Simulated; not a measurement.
# Li: stress in a strained cell

Li is deformed so: equal xy, yz and zx engineering shear strains of -2 %. What stress and forces result, by LAPW, PAW and all-electron datasets made for the crystal?

Computed with an electronic-structure code (DFT PBEsol, scalar-relativistic, unless a step's input says otherwise).

## Step 1: The system as given

Symmetry: Im-3m, No. 229, cubic system. Conventional cell: a = 3.500 Å, b = 3.500 Å, c = 3.500 Å, α = 90.00°, β = 90.00°, γ = 90.00°. Around Li (site symmetry m-3m) lie 8 Li at 3.03 Å.

Coordinates:

```
Li
1.0
    -1.75000    1.75000    1.75000
     1.75000   -1.75000    1.75000
     1.75000    1.75000   -1.75000
Li
1
Direct
  0.00000 0.00000 0.00000
```

## Step 2: The deformed structure

Space group Im-3m before, R-3m after.

## Step 3: Full-potential LAPW

input.yaml

```yaml
crystal:
  lattice:
    - [-1.785, 1.75, 1.75]
    - [1.75, -1.785, 1.75]
    - [1.75, 1.75, -1.785]
  atoms:
    - { symbol: Li, position: [0.0, 0.0, 0.0] }
kpoints:
  mp_grid: { grid: [15, 15, 15] }
  band_path:
    path:
      - [0.0, 0.0, 0.0]
      - [0.0, 0.0, 0.5]
      - [-0.5, 0.5, 0.5]
      - [-0.7548769728, 0.2451230272, 0.2451230272]
      - [0.2451230272, 0.2451230272, 0.2451230272]
      - [0.0, 0.0, 0.0]
      - [-0.5, 0.0, 0.5]
    npoints: 5
scf:
  occupations: { method: fermi_dirac, width: 0.08 }
hamiltonian:
  xc: pbesol
  pseudopotentials: { kind: all_electron, lapw: { basis_error: 0.00025 } }
output:
  forces: true
  stress: true
  eigenvalues: true
```

The run is started by

```sh
> dft run input.yaml --threads 1 --pin off --max-ram 3072MiB --backend cpu --events-out ev --progress --plain --runs-dir out
```

Output, cut to the lines that bear on the results:

```text
LAPW: plane waves up to 4.983 Å⁻¹, error target 2.5e-4 eV per atom; small_component_spin mean_spin; Li in spheres of 1.485 Å, 3 of its electrons in bands, Dirac shells []
[...]
Pseudopotentials: kind: all_electron
Pseudopotential: Li, LAPW, valence charge 3, Koelling and Harmon's equation, gaussian nucleus
Functional definition: PBEsol
[...]
Crystal: 1 atoms, lattice volume = 21.431 Å³
Basis set: ecut = 94.61454118714545 eV, 43 PW (Γ), exchange–correlation at level 2
Bands: 6, of which v1, the nominal top of the filled ones, is band 2 counted from 1 (1 counted from 0)
Symmetry: 12 space group operations
Space group: R-3m (ITA 166), of the structure as read, at distance tolerance 2.8e-5 Å
k-points: 344 of 3375
[...]
SCF iter   1: F=—  HF=-203.001142 eV  |F-HF|=—  |Δ(HF+E_count)|=         —  Δρ=1.69e-3  dr2=5.83e-4  ethr=1.94e-5  ⟨swp⟩=4.2  Hψ=17352  notcnv=0
[...]
SCF iter   4: F=-203.000097 eV  HF=-203.000097 eV  |F-HF|=6.49e-10  |Δ(HF+E_count)|=   8.37e-8  Δρ=7.18e-7  dr2=1.05e-10  ethr=1.07e-8  ⟨swp⟩=2.0  Hψ=5735  notcnv=0
[...]
NSCF: frozen V_eff on 31 k-points
SCF converged after 4 iterations
Free energy (F): -203.000097 eV
[...]
E sigma→0 (E₀):  -202.994572 eV
Entropy (-TS):   -0.011050 eV (-11.050 meV/atom)
Fermi energy:    0.765559 eV
[...]
--- Forces (eV/Å), atoms counted from 1 ---
  atom   1  Li    -0.00000000     0.00000000     0.00000000
[...]
--- Stress (GPa, compression-positive) ---
       -0.705185       0.225897       0.225897
        0.225897      -0.705185       0.225897
        0.225897       0.225897      -0.705185
  P = ⅓ Tr σ = -0.7052 GPa (-7.052 kbar)
--- Band table (eV; the first three rows and the last of 344) ---
  k-point 0: bands = ["-45.3149", "-2.7492", "14.6534", "14.6534", "15.1941", "19.2614"]
[...]
```

Wall time 3.2 s (1 thread of Intel Xeon 6975P-C (Granite Rapids), shared host); peak memory 0.25 GiB.

Read from it: pressure -0.71 GPa; no gap.

## Step 4: Frozen-core PAW

input.yaml

```yaml
crystal:
  lattice:
    - [-1.785, 1.75, 1.75]
    - [1.75, -1.785, 1.75]
    - [1.75, 1.75, -1.785]
  atoms:
    - { symbol: Li, position: [0.0, 0.0, 0.0] }
kpoints:
  mp_grid: { grid: [15, 15, 15] }
scf:
  occupations: { method: fermi_dirac, width: 0.08 }
hamiltonian:
  xc: pbesol
  pseudopotentials: { kind: paw }
output:
  forces: true
  stress: true
  eigenvalues: true
  efg: { contact_densities: true }
```

The run is started by

```sh
> dft run input.yaml --threads 1 --pin off --max-ram 3072MiB --backend cpu --events-out ev --progress --plain --runs-dir out
```

Output, cut to the lines that bear on the results:

```text
[...]
Pseudopotentials: kind: paw
Pseudopotential: Li, paw, valence charge 3, recommended cutoff 420 eV (normal)
[... 1 set-up line as earlier in the session ...]
[...]
Crystal: 1 atoms, lattice volume = 21.431 Å³
Basis set: ecut = 420 eV, 411 PW (Γ), exchange–correlation on 48×48×48 points (8 copies of the dense FFT grid, shifted against one another)
Bands: 6, of which v1, the nominal top of the filled ones, is band 2 counted from 1 (1 counted from 0)
[... 2 set-up lines as earlier in the session ...]
k-points: 344 of 3375
[...]
SCF iter   1: F=—  HF=-202.999155 eV  |F-HF|=—  |Δ(HF+E_count)|=         —  Δρ=1.42e-3  dr2=1.28e-4  ethr=1.77e-3  ⟨swp⟩=4.0  Hψ=16131  notcnv=0
[...]
SCF iter   6: F=-202.998577 eV  HF=-202.998577 eV  |F-HF|=0.00e0  |Δ(HF+E_count)|=  9.66e-13  Δρ=1.61e-9  dr2=3.51e-16  ethr=1.00e-12  ⟨swp⟩=1.1  Hψ=5377  notcnv=0
[...]
SCF converged after 6 iterations
Free energy (F): -202.998577 eV
[...]
E sigma→0 (E₀):  -202.993052 eV
Entropy (-TS):   -0.011050 eV (-11.050 meV/atom)
Fermi energy:    0.873973 eV
[...]
--- Forces (eV/Å), atoms counted from 1 ---
  atom   1  Li     0.00000000    -0.00000000     0.00000000
[...]
--- Stress (GPa, compression-positive) ---
       -0.704156       0.226036       0.226036
        0.226036      -0.704156       0.226036
        0.226036       0.226036      -0.704156
  P = ⅓ Tr σ = -0.7042 GPa (-7.042 kbar)
--- PAW observables at the nuclei: V_zz in 10²¹ V/m², potentials from the cell's mean, atoms counted from 1 ---
  atom   1  Li V_zz =    +0.012511   η = 0.0000   by run symmetry: allowed
            electrostatic potential = -160.614418 V   contact ρ = 93.249090 e/Å³
--- Band table (eV; the first three rows and the last of 344) ---
  k-point 0: bands = ["-45.1875", "-2.6420", "14.7594", "14.7594", "15.3002", "19.3535"]
[...]
```

Wall time 1.6 s (1 thread of Intel Xeon 6975P-C (Granite Rapids), shared host); peak memory 0.35 GiB.

This run gives: pressure -0.70 GPa; no gap.

## Step 5: Datasets made for this crystal

input.yaml: that of step 4 with these lines changed.

```diff
@@ -13,3 +13,3 @@
   xc: pbesol
-  pseudopotentials: { kind: paw }
+  pseudopotentials: { kind: all_electron, datasets: crystal }
 output:
```

The run is started by

```sh
> dft run input.yaml --threads 1 --pin off --max-ram 3072MiB --backend cpu --events-out ev --progress --plain --runs-dir out
```

Output, cut to the lines that bear on the results:

```text
[...]
[... 1 set-up line as earlier in the session ...]
Pseudopotential: Li, paw, valence charge 1, recommended cutoff 100 eV (normal), Koelling and Harmon's equation, gaussian nucleus
[... 1 set-up line as earlier in the session ...]
[...]
Crystal: 1 atoms, lattice volume = 21.431 Å³
Basis set: ecut = 100 eV, 49 PW (Γ), exchange–correlation on 20×20×20 points (8 copies of the dense FFT grid, shifted against one another)
Bands: 5, of which v1, the nominal top of the filled ones, is band 1 counted from 1 (0 counted from 0)
[... 2 set-up lines as earlier in the session ...]
k-points: 344 of 3375
[...]
SCF iter   1: F=—  HF=-202.981699 eV  |F-HF|=—  |Δ(HF+E_count)|=         —  Δρ=2.70e-3  dr2=1.92e-3  ethr=1.88e-4  ⟨swp⟩=3.5  Hψ=11333  notcnv=0
[...]
Past the cutoffs: a stress includes 0.0000 GPa for waves and charges beyond them, in addition to the slope of what the spheres take
In the spheres:  the bands' charges fall short by 2.5e-6 e at most (sound up to 1e-3)
Fermi energy:    0.765571 eV
[...]
  The terms above E_closure are by the made datasets' own strengths, without shells solved beside the bands.
--- Forces (eV/Å), atoms counted from 1 ---
  atom   1  Li    -0.00000000     0.00000000     0.00000000
[...]
--- Stress (GPa, compression-positive) ---
       -0.705827       0.225909       0.225909
        0.225909      -0.705827       0.225909
        0.225909       0.225909      -0.705827
  P = ⅓ Tr σ = -0.7058 GPa (-7.058 kbar)
--- PAW observables at the nuclei: V_zz in 10²¹ V/m², potentials from the cell's mean, atoms counted from 1 ---
  atom   1  Li V_zz =    +0.010852   η = 0.0000   by run symmetry: allowed
            electrostatic potential = -160.390432 V   contact ρ = 93.254600 e/Å³
--- Band table (eV; the first three rows and the last of 344) ---
  k-point 0: bands = ["-2.7492", "14.6526", "14.6526"]
[...]
```

It took 2 s on 1 thread of Intel Xeon 6975P-C (Granite Rapids), shared host; peak memory 0.29 GiB.

Read from it: pressure -0.71 GPa; no gap.

## Step 6: Stress and forces compared

Stress (GPa, compression positive):

| method | xx | yy | zz | yz | xz | xy |
| --- | --- | --- | --- | --- | --- | --- |
| LAPW | -0.71 | -0.71 | -0.71 | 0.23 | 0.23 | 0.23 |
| PAW | -0.70 | -0.70 | -0.70 | 0.23 | 0.23 | 0.23 |
| crystal datasets | -0.71 | -0.71 | -0.71 | 0.23 | 0.23 | 0.23 |

| method | pressure (GPa) | Vzz Li (10²¹ V/m²) | SCF cycles, all passes |
| --- | --- | --- | --- |
| LAPW | -0.71 | – | 4 |
| PAW | -0.70 | 0.01 | 6 |
| crystal datasets | -0.71 | 0.01 | 5 |

## Step 7: Results

| quantity | value |
| --- | --- |
| pressure | LAPW -0.71, PAW -0.70, crystal datasets -0.71 GPa |
| largest shear or deviatoric stress (LAPW) | 0.23 GPa |

In words: The largest part of the stress beyond the pressure is 0.23 GPa in size. No run of the undeformed cell stands beside it, so the pressure holds what the given cell had before the change. PAW: stress within 0.01 GPa of LAPW. Crystal datasets: stress within 0.01 GPa of LAPW.
